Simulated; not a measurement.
**ScV2Ga4: one candidate structure**

Aim: relax ScV2Ga4 from this start, structure listed in a database for this formula (I4/mmm, No. 139), and see where it ends.

Program: an electronic-structure code. Level of theory: DFT PBE, scalar-relativistic, plane waves, PAW. These are calculated values, not measurements.

## Step 1: The system as given

It takes space group I4/mmm (No. 139, tetragonal). Conventional cell: a = 6.454 Å, b = 6.454 Å, c = 5.149 Å, α = 90.00°, β = 90.00°, γ = 90.00°. Sc (site symmetry 4/mmm) has 12 Ga at 2.75 to 3.15 Å as nearest neighbours. V (site symmetry -4m2) has 2 V at 2.57 Å and 8 Ga at 2.66 Å as nearest neighbours. Ga (site symmetry m2m) has 4 Ga at 2.57 to 2.74 Å and 4 V at 2.66 Å and 1 Sc at 2.75 Å as nearest neighbours.

Structure file:

```cif
data_structure
_symmetry_space_group_name_H-M 'P 1'
_symmetry_Int_Tables_number 1
_cell_length_a 5.2399
_cell_length_b 5.2399
_cell_length_c 5.2399
_cell_angle_alpha 103.968
_cell_angle_beta 103.968
_cell_angle_gamma 121.147
_cell_volume 107.25
loop_
_atom_site_label
_atom_site_type_symbol
_atom_site_fract_x
_atom_site_fract_y
_atom_site_fract_z
_atom_site_occupancy
Sc1 Sc 0.00000 0.00000 0.00000 1
V1 V 0.75000 0.25000 0.50000 1
V2 V 0.25000 0.75000 0.50000 1
Ga1 Ga 0.30087 0.30087 0.60174 1
Ga2 Ga 0.69913 0.69913 0.39826 1
Ga3 Ga 0.30087 0.69913 0.00000 1
Ga4 Ga 0.69913 0.30087 0.00000 1
```

## Step 2: A first look at the start

input.yaml reads:

```yaml
crystal:
  lattice:
    - [-3.22716616, 3.22716616, 2.574415535]
    - [3.22716616, -3.22716616, 2.574415535]
    - [3.22716616, 3.22716616, -2.574415535]
  atoms:
    - { symbol: Sc, position: [0.0, 0.0, 0.0] }
    - { symbol: V, position: [0.75, 0.25, 0.5], spin: 2.0 }
    - { symbol: V, position: [0.25, 0.75, 0.5], spin: 2.0 }
    - { symbol: Ga, position: [0.30087195, 0.30087195, 0.6017439] }
    - { symbol: Ga, position: [0.69912805, 0.69912805, 0.3982561] }
    - { symbol: Ga, position: [0.30087195, 0.69912805, 0.0] }
    - { symbol: Ga, position: [0.69912805, 0.30087195, 0.0] }
basis:
  ecutwfc: 420
kpoints:
  mp_grid: { grid: [4, 4, 4] }
hamiltonian:
  xc: pbe
scf:
  occupations: { method: gaussian, width: 0.1 }
  lower_state_search: "off"
output:
  forces: true
  stress: true
  eigenvalues: true
  populations: true
magnetization:
  spin_polarized: true
```

Launch:

```sh
dft run input.yaml --threads 1 --pin off --max-ram 2560MiB --backend cpu --events-out ev --progress --plain --runs-dir out
```

Standard output:

```text
Warning: RAYON_NUM_THREADS=1 ignored (pool sized by the plan → 1); use --threads N
Engine: dft, aarch64-unknown-linux-gnu
Pseudopotentials: kind: paw
Pseudopotential: Sc, paw, valence charge 11, recommended cutoff 420 eV (normal), Sc.paw
Pseudopotential: V, paw, valence charge 13, recommended cutoff 420 eV (normal), V.paw
Pseudopotential: Ga, paw, valence charge 13, recommended cutoff 420 eV (normal), Ga.paw
Functional definition: PBE
  parameter kappa = 0.804
  parameter beta = 0.06672455060314922
  exchange = pbe_x(kappa = kappa, mu = beta*pi^2/3)
  correlation = pbe_c(beta = beta)
Crystal: 7 atoms, lattice volume = 107.246 Å³
Basis set: ecut = 420 eV, 2113 PW (Γ), exchange–correlation on 72×72×72 points (8 copies of the dense FFT grid, shifted against one another)
Bands: 56, of which v1, the nominal top of the filled ones, is band 45 counted from 1 (44 counted from 0)
Symmetry: 16 space group operations
Space group: I4/mmm (ITA 139), of the structure as read, at distance tolerance 4.8e-5 Å
Magnetic group: BNS 139.531 (UNI 1191), of the structure as read, at distance tolerance 4.8e-5 Å
k-points: 13 of 64
Non-local potential: Sc, projectors of the file, l = 0: 3, l = 1: 2, l = 2: 3, l = 3: 1
Non-local potential: V, projectors of the file, l = 0: 3, l = 1: 2, l = 2: 3, l = 3: 1
Non-local potential: Ga, projectors of the file, l = 0: 2, l = 1: 2, l = 2: 3, l = 3: 1
PAW form: soft (Blöchl's): semilocal exchange-correlation on the pseudo side does not see the compensation charge
PAW one-centre angular grid: Sc, 590 points (default); XC on 64 Gauss nodes
PAW one-centre angular grid: V, 590 points (default); XC on 64 Gauss nodes
PAW one-centre angular grid: Ga, 590 points (default); XC on 64 Gauss nodes
Initial density: superposition of atomic densities (chi_scale 0.1, normalization cell)
Starting moments: Σ|m| = 4 μB on 2 of 7 sites
Initial wavefunctions: pseudopotential atomic-orbital guess
Functional: x = pbe(κ = 0.804, μ = 0.2195149727645171), c = pbe(β = 0.06672455060314922)
SCF iter   1: F=—  HF=-23096.538225 eV  |F-HF|=—  |Δ(HF+E_count)|=         —  Δρ=6.20e-2 (↑3.73e-2 ↓6.20e-2)  dr2=1.10e1  dr2_m=1.65e0  M=1.969 μB ∫|m|=2.533 μB  β_m=0.30  ethr=3.10e-3  ⟨swp⟩=5.9  Hψ=4792  notcnv=0
preconditioner: auto → Kerker (q_TF=auto, 2.645 Å⁻¹)  [metal: Δε(μ)=0.073 eV  Ē_g=13.235 eV  σ=0.100 eV  W_gap=0.39  n_scr=34 (ndim 8)  ℏωp=30.2 eV  f_vac=0.000  D(μ)=2.67/eV (n_scr^D=16)]
spin=Collinear: Kerker preconditioning applied to the charge; magnetization (m = ρ↑ − ρ↓) channel mixes plain (no charge-response kernel on spin).
SCF iter   2: F=—  HF=-23095.741666 eV  |F-HF|=—  |Δ(HF+E_count)|=   7.97e-1  Δρ=4.85e-2 (↑4.85e-2 ↓3.73e-2)  dr2=2.57e0  dr2_m=1.49e0  M=1.444 μB ∫|m|=2.056 μB  β_m=0.30  ethr=3.10e-3  ⟨swp⟩=2.5  Hψ=2263  notcnv=0  defer=103
SCF iter   3: F=—  HF=-23095.465869 eV  |F-HF|=—  |Δ(HF+E_count)|=   2.76e-1  Δρ=3.57e-2 (↑3.57e-2 ↓3.12e-2)  dr2=1.17e0  dr2_m=9.60e-1  M=1.197 μB ∫|m|=1.878 μB  β_m=0.30  ethr=2.89e-3  ⟨swp⟩=2.0  Hψ=1593  notcnv=0  defer=103
SCF iter   4: F=—  HF=-23095.303357 eV  |F-HF|=—  |Δ(HF+E_count)|=   1.63e-1  Δρ=2.59e-2 (↑2.37e-2 ↓2.59e-2)  dr2=1.23e-1  dr2_m=5.83e-1  M=1.026 μB ∫|m|=1.772 μB  β_m=0.30  ethr=1.32e-3  ⟨swp⟩=2.8  Hψ=2613  notcnv=0  defer=103
SCF iter   5: F=—  HF=-23095.359676 eV  |F-HF|=—  |Δ(HF+E_count)|=   5.63e-2  Δρ=2.15e-2 (↑2.15e-2 ↓1.84e-2)  dr2=3.36e-2  dr2_m=3.87e-1  M=0.962 μB ∫|m|=1.590 μB  β_m=0.30  ethr=1.38e-4  ⟨swp⟩=2.2  Hψ=2951  notcnv=0  defer=95
SCF iter   6: F=—  HF=-23095.398542 eV  |F-HF|=—  |Δ(HF+E_count)|=   3.89e-2  Δρ=1.59e-2 (↑1.59e-2 ↓1.55e-2)  dr2=3.97e-3  dr2_m=2.42e-1  M=0.902 μB ∫|m|=1.481 μB  β_m=0.30  ethr=3.78e-5  ⟨swp⟩=2.4  Hψ=2671  notcnv=0  defer=95
SCF iter   7: F=—  HF=-23095.429154 eV  |F-HF|=—  |Δ(HF+E_count)|=   3.06e-2  Δρ=1.29e-2 (↑1.28e-2 ↓1.29e-2)  dr2=9.56e-4  dr2_m=1.61e-1  M=0.843 μB ∫|m|=1.365 μB  β_m=0.30  ethr=4.46e-6  ⟨swp⟩=2.0  Hψ=2657  notcnv=0  defer=95
SCF iter   8: F=—  HF=-23095.450180 eV  |F-HF|=—  |Δ(HF+E_count)|=   2.10e-2  Δρ=1.09e-2 (↑1.09e-2 ↓1.06e-2)  dr2=2.24e-4  dr2_m=1.14e-1  M=0.774 μB ∫|m|=1.255 μB  β_m=0.30  ethr=1.07e-6  ⟨swp⟩=2.0  Hψ=2515  notcnv=0  defer=95
SCF iter   9: F=—  HF=-23095.465461 eV  |F-HF|=—  |Δ(HF+E_count)|=   1.53e-2  Δρ=9.22e-3 (↑9.22e-3 ↓9.04e-3)  dr2=1.82e-4  dr2_m=8.19e-2  M=0.713 μB ∫|m|=1.156 μB  β_m=0.30  ethr=2.52e-7  ⟨swp⟩=2.1  Hψ=2508  notcnv=0  defer=95
Mixer restart at iter 9: flushing history
spin-set hold released at iteration 9 (site moments contracting): the magnetisation degrees of freedom join the quasi-Newton model from the next iteration; the mixer history was flushed
SCF iter  10: F=—  HF=-23095.476778 eV  |F-HF|=—  |Δ(HF+E_count)|=   1.13e-2  Δρ=7.92e-3 (↑7.92e-3 ↓7.69e-3)  dr2=2.73e-4  dr2_m=5.99e-2  M=0.658 μB ∫|m|=1.066 μB  β_m=0.37  ethr=2.04e-7  ⟨swp⟩=2.1  Hψ=2518  notcnv=0  defer=95
SCF iter  11: F=—  HF=-23095.504107 eV  |F-HF|=—  |Δ(HF+E_count)|=   2.73e-2  Δρ=3.90e-3 (↑3.59e-3 ↓3.90e-3)  dr2=1.83e-4  dr2_m=1.38e-2  M=0.468 μB ∫|m|=0.732 μB  β_m=0.72  ethr=2.04e-7  ⟨swp⟩=3.1  Hψ=2886  notcnv=0  defer=95
SCF iter  12: F=—  HF=-23095.516379 eV  |F-HF|=—  |Δ(HF+E_count)|=   1.23e-2  Δρ=1.80e-3 (↑1.80e-3 ↓5.97e-4)  dr2=3.03e-3  dr2_m=1.31e-3  M=0.257 μB ∫|m|=0.385 μB  β_m=0.83  ethr=2.04e-7  ⟨swp⟩=3.1  Hψ=2895  notcnv=0  defer=93
SCF iter  13: F=—  HF=-23095.517754 eV  |F-HF|=—  |Δ(HF+E_count)|=   1.38e-3  Δρ=1.04e-3 (↑7.58e-4 ↓1.04e-3)  dr2=5.61e-4  dr2_m=6.92e-4  M=0.219 μB ∫|m|=0.317 μB  β_m=0.91  ethr=2.04e-7  ⟨swp⟩=2.2  Hψ=2683  notcnv=0  defer=91
SCF iter  14: F=—  HF=-23095.520106 eV  |F-HF|=—  |Δ(HF+E_count)|=   2.35e-3  Δρ=2.74e-4 (↑2.38e-4 ↓2.74e-4)  dr2=2.22e-5  dr2_m=5.10e-5  M=0.058 μB ∫|m|=0.076 μB  β_m=0.91  ethr=2.04e-7  ⟨swp⟩=3.0  Hψ=2716  notcnv=0  defer=91
SCF iter  15: F=—  HF=-23095.520209 eV  |F-HF|=—  |Δ(HF+E_count)|=   1.03e-4  Δρ=1.70e-4 (↑1.33e-4 ↓1.70e-4)  dr2=1.52e-5  dr2_m=1.71e-5  M=0.036 μB ∫|m|=0.046 μB  β_m=0.85  ethr=2.49e-8  ⟨swp⟩=2.0  Hψ=2620  notcnv=0  defer=91
SCF iter  16: F=—  HF=-23095.520223 eV  |F-HF|=—  |Δ(HF+E_count)|=   1.35e-5  Δρ=1.10e-4 (↑8.17e-5 ↓1.10e-4)  dr2=2.56e-6  dr2_m=8.22e-6  M=0.025 μB ∫|m|=0.033 μB  β_m=0.92  ethr=1.71e-8  ⟨swp⟩=2.0  Hψ=2420  notcnv=0  defer=91
SCF iter  17: F=—  HF=-23095.520251 eV  |F-HF|=—  |Δ(HF+E_count)|=   2.84e-5  Δρ=2.54e-5 (↑2.28e-5 ↓2.54e-5)  dr2=3.28e-7  dr2_m=5.22e-7  M=0.003 μB ∫|m|=0.004 μB  β_m=0.96  ethr=2.88e-9  ⟨swp⟩=3.0  Hψ=2706  notcnv=0  defer=91
SCF iter  18: F=—  HF=-23095.520253 eV  |F-HF|=—  |Δ(HF+E_count)|=   1.53e-6  Δρ=1.10e-5 (↑1.10e-5 ↓9.16e-6)  dr2=4.26e-7  dr2_m=2.90e-8  M=-0.001 μB ∫|m|=0.001 μB  β_m=0.94  ethr=3.69e-10  ⟨swp⟩=2.1  Hψ=2562  notcnv=0  defer=91
iter 19 did not close the SCF: its close was put off for a magnetic moment that had not settled (scf_convergence_deferred on its scf_iter line)
SCF iter  19: F=-23095.520253 eV  HF=-23095.520253 eV  |F-HF|=7.52e-9  |Δ(HF+E_count)|=   3.77e-8  Δρ=3.70e-6 (↑2.34e-6 ↓3.70e-6)  dr2=1.78e-8  dr2_m=4.70e-9  M=-0.000 μB ∫|m|=0.000 μB  β_m=0.97  ethr=1.12e-10  ⟨swp⟩=7.8  Hψ=6273  notcnv=0
iter 20 did not close the SCF: its close was put off for a magnetic moment that had not settled (scf_convergence_deferred on its scf_iter line)
SCF iter  20: F=-23095.520253 eV  HF=-23095.520253 eV  |F-HF|=5.13e-9  |Δ(HF+E_count)|=   9.51e-9  Δρ=1.67e-6 (↑1.67e-6 ↓5.97e-7)  dr2=6.35e-9  dr2_m=6.29e-10  M=0.000 μB ∫|m|=0.000 μB  β_m=0.98  ethr=2.00e-11  ⟨swp⟩=2.0  Hψ=4094  notcnv=0
SCF iter  21: F=-23095.520253 eV  HF=-23095.520253 eV  |F-HF|=8.24e-9  |Δ(HF+E_count)|=   2.32e-9  Δρ=1.09e-6 (↑1.07e-6 ↓1.09e-6)  dr2=8.80e-9  dr2_m=7.17e-11  M=-0.000 μB ∫|m|=0.000 μB  ethr=7.14e-12  ⟨swp⟩=1.0  Hψ=4012  notcnv=0
WARN: the starting moments were not kept: the SCF closed with an absolute magnetisation of 5.7e-5 μB, where they sum to 4 μB in size (2 sites). That is at most 0.1 of that sum. Measured as dr2_m measures the in/out step, that magnetisation stands 6.7e-10 eV from none, at or under the dr2_threshold of 1.0e-7 eV: it is no larger than a step whose dr2_m would equal this threshold. The system may hold no moment; this SCF shows only that its start led to no more than that. To try another start: raise the starting moments (crystal.atoms[].spin, magnetization.per_species, magnetization.initial_magnetization, or on a non-collinear deck that types none of these the spinor_matrix: blocks that start its atoms; where the total moment is fixed, keep their sum and leave initial_magnetization as it is; typed ones take the place of any that the run laid by itself, positive ones on a crystal's lanthanoids without a Hubbard term where scf.initial_density.shell_occupations: [] is typed) or, if the notice of its spin-set hold's release reads "site moments contracting" or "site moments show no strong build", lengthen the hold (scf.mixing.spin_hold: { on: { confirm: 4 } }). Each may lead to a state that holds a moment. A second SCF, from the converged charge density, with the starting moments and any scf.initial_density.shell_occupations laid on it anew, would have followed, and was not run: the deck does not ask for one (magnetization.retry_lost_moments is false, the default). To let it run, set magnetization.retry_lost_moments: true and run the deck again, where that key's refused combinations let it; where memory then withholds it, that run's warning says so.
SCF 1 converged in 21 iterations: F = -23095.520253 eV  dr2 = 8.80e-9
SCF converged after 21 iterations
Magnetization: -0.0001 μB (44.5000 up, 44.5000 down)
Absolute magnetization: 0.0001 μB (∫|ρ↑−ρ↓|, with the PAW one-centre terms)
Spin contamination: 0.0000 ħ² per cell (⟨S²⟩ above its minimum at these occupations)
Per-site moments (μB) at R_I (Å): [(-3.8483519842548415e-6, 1.1328488654439448), (-1.8095591994185554e-5, 1.0619464081875), (-1.8095591994416824e-5, 1.0619464081875), (2.829264997947776e-7, 1.0603218523702), (2.829264997748157e-7, 1.0603218523702), (2.8292649974916815e-7, 1.0603218523702), (2.8292649985497935e-7, 1.0603218523702)]
Free energy (F): -23095.520253 eV
Harris-Foulkes:  -23095.520253 eV  (|F-HF|=8.24e-9)
Internal energy: -23095.497876 eV  (E = F + TS)
E sigma→0 (E₀):  -23095.509064 eV
Entropy (-TS):   -0.022376 eV (-3.197 meV/atom)
Fermi energy:    13.528663 eV
--- Per-component energies (eV) ---
  E_band       = -440.062685
  E_kinetic    = 1404.402392
  E_local      = -9425.125136  (includes V_loc(G=0)·N_el)
  E_nonlocal   = 1683.859936
  E_hartree    = 4370.426009
  E_xc         = -647.903465
  E_vxc        = -700.354536  (∫ρ·V_xc dr)
  E_paw        = -11129.024718  (= ΣΔE_a)
  E_vpaw       = -2143.694494  (= ΣTr[D̂ρ^β])
  E_aug_tail   = 0.000124  (compensation charges beyond the density's cutoff)
  E_ewald      = -9352.133017
  E_smearing   = -0.022376  (= −TS)
  E_closure    = -0.000000  (closes the sum)
  Σ components = -23095.520253   (vs F -23095.520253, Δ=0.00e0)
--- Forces (eV/Å), atoms counted from 1 ---
  atom   1  Sc     0.00000000     0.00000000     0.00000000
  atom   2  V     -0.00000000    -0.00000000     0.00000000
  atom   3  V     -0.00000000    -0.00000000     0.00000000
  atom   4  Ga     0.02111143     0.02111143     0.00000000
  atom   5  Ga    -0.02111143    -0.02111143     0.00000000
  atom   6  Ga    -0.02111143     0.02111143     0.00000000
  atom   7  Ga     0.02111143    -0.02111143    -0.00000000
  max |Σ_I F_I| component: 3.12e-17 eV/Å
--- Stress (GPa, compression-positive) ---
        3.059359       0.000000       0.000000
        0.000000       3.059359       0.000000
        0.000000       0.000000       2.463282
  P = ⅓ Tr σ = 2.8607 GPa (28.607 kbar)
--- Band table (eV; the first three rows and the last of 26) ---
  k-point 0 ↑: bands = ["-50.4720", "-50.3799", "-35.8344", "-24.5951", "-24.3500", "-24.3500", "-24.2707", "-24.2707", "-23.9415", "-14.5347", "-14.4768", "-14.4768", "-1.2945", "-1.2634", "-1.2299", "-1.2299", "-1.1572", "-1.1572", "-1.1561", "-1.0907", "-1.0781", "-1.0781", "-1.0413", "-1.0413", "-1.0270", "-0.9476", "-0.9215", "-0.9215", "-0.9047", "-0.8301", "-0.8301", "-0.7700", "2.8412", "7.3451", "8.7870", "8.7870", "10.8007", "11.1273", "11.1273", "11.5006", "11.5006", "11.9206", "12.1457", "13.0342", "13.0513", "14.2159", "14.3991", "15.2173", "15.4432", "15.4432", "16.0577", "16.0577", "16.7703", "16.9633", "17.3762", "17.3762"]
  k-point 1 ↑: bands = ["-50.4719", "-50.3799", "-35.8344", "-24.5954", "-24.3515", "-24.3499", "-24.2707", "-24.2705", "-23.9415", "-14.5347", "-14.4785", "-14.4768", "-1.2755", "-1.2512", "-1.2212", "-1.2035", "-1.1824", "-1.1500", "-1.1489", "-1.1045", "-1.0789", "-1.0612", "-1.0391", "-1.0361", "-1.0222", "-0.9646", "-0.9141", "-0.9131", "-0.9105", "-0.8517", "-0.8373", "-0.7895", "3.3005", "6.3416", "8.7729", "8.9810", "10.5291", "10.8549", "11.1488", "11.3225", "11.8743", "12.1292", "12.1582", "12.8300", "13.1722", "14.2060", "14.6387", "15.3848", "15.4169", "15.4557", "15.9314", "15.9471", "16.2136", "17.1487", "17.3304", "17.3980"]
  k-point 2 ↑: bands = ["-50.4719", "-50.3799", "-35.8343", "-24.5958", "-24.3529", "-24.3498", "-24.2707", "-24.2703", "-23.9416", "-14.5347", "-14.4802", "-14.4769", "-1.2548", "-1.2303", "-1.2292", "-1.1986", "-1.1620", "-1.1420", "-1.1391", "-1.1364", "-1.0821", "-1.0385", "-1.0377", "-1.0294", "-0.9926", "-0.9779", "-0.9599", "-0.9043", "-0.9033", "-0.8681", "-0.8438", "-0.8116", "4.3867", "4.8251", "8.8746", "9.2543", "10.1055", "10.8838", "11.0864", "11.1742", "11.5437", "12.2835", "12.3348", "12.4776", "13.3169", "14.1702", "14.7474", "15.3406", "15.4623", "15.8053", "16.2026", "16.2693", "16.8808", "16.8868", "16.9903", "17.2790"]
  k-point 12 ↓: bands = ["-50.4719", "-50.3799", "-35.8343", "-24.5965", "-24.3529", "-24.3529", "-24.2703", "-24.2703", "-23.9417", "-14.5351", "-14.4795", "-14.4795", "-1.2699", "-1.2363", "-1.2361", "-1.2361", "-1.1575", "-1.1575", "-1.1380", "-1.0569", "-1.0226", "-1.0226", "-1.0184", "-0.9979", "-0.9960", "-0.9960", "-0.9892", "-0.9892", "-0.9495", "-0.8569", "-0.7893", "-0.7860", "5.8911", "5.8911", "5.9819", "8.0718", "9.1775", "10.2162", "11.2368", "11.2368", "11.8782", "12.4305", "12.8212", "12.8563", "14.1862", "14.4305", "14.5361", "14.5361", "15.3200", "15.3200", "16.2522", "16.5011", "16.6782", "16.8825", "17.2938", "17.2938"]
--- Löwdin populations: 7 sites ---
  site symbol       q [e]    m [muB]
     0     Sc     10.2116    -0.0000
     1      V     12.3654    -0.0000
     2      V     12.3654    -0.0000
     3     Ga     13.4541     0.0000
     4     Ga     13.4541     0.0000
     5     Ga     13.4541     0.0000
     6     Ga     13.4541     0.0000
  spilling = 0.002712 (of n_electrons = 89.000000)
```

Wall time 24 s (1 thread of Arm Neoverse V2, shared host); peak memory 0.48 GiB.

Site by site:

```csv
atom,Löwdin electrons
Sc1,10.21
V2,12.37
V3,12.37
Ga4,13.45
Ga5,13.45
Ga6,13.45
Ga7,13.45
```

The Löwdin counts miss 0.24 of the 89 electrons, which the atomic orbitals do not span, so they are no charges.

The probe gives pressure 2.9 GPa, largest force 0.03 eV/Å, gap on this mesh none (metal). The gap decides the next run's mesh: 10×10×10 points.

(Continued in part 2 of 2.)
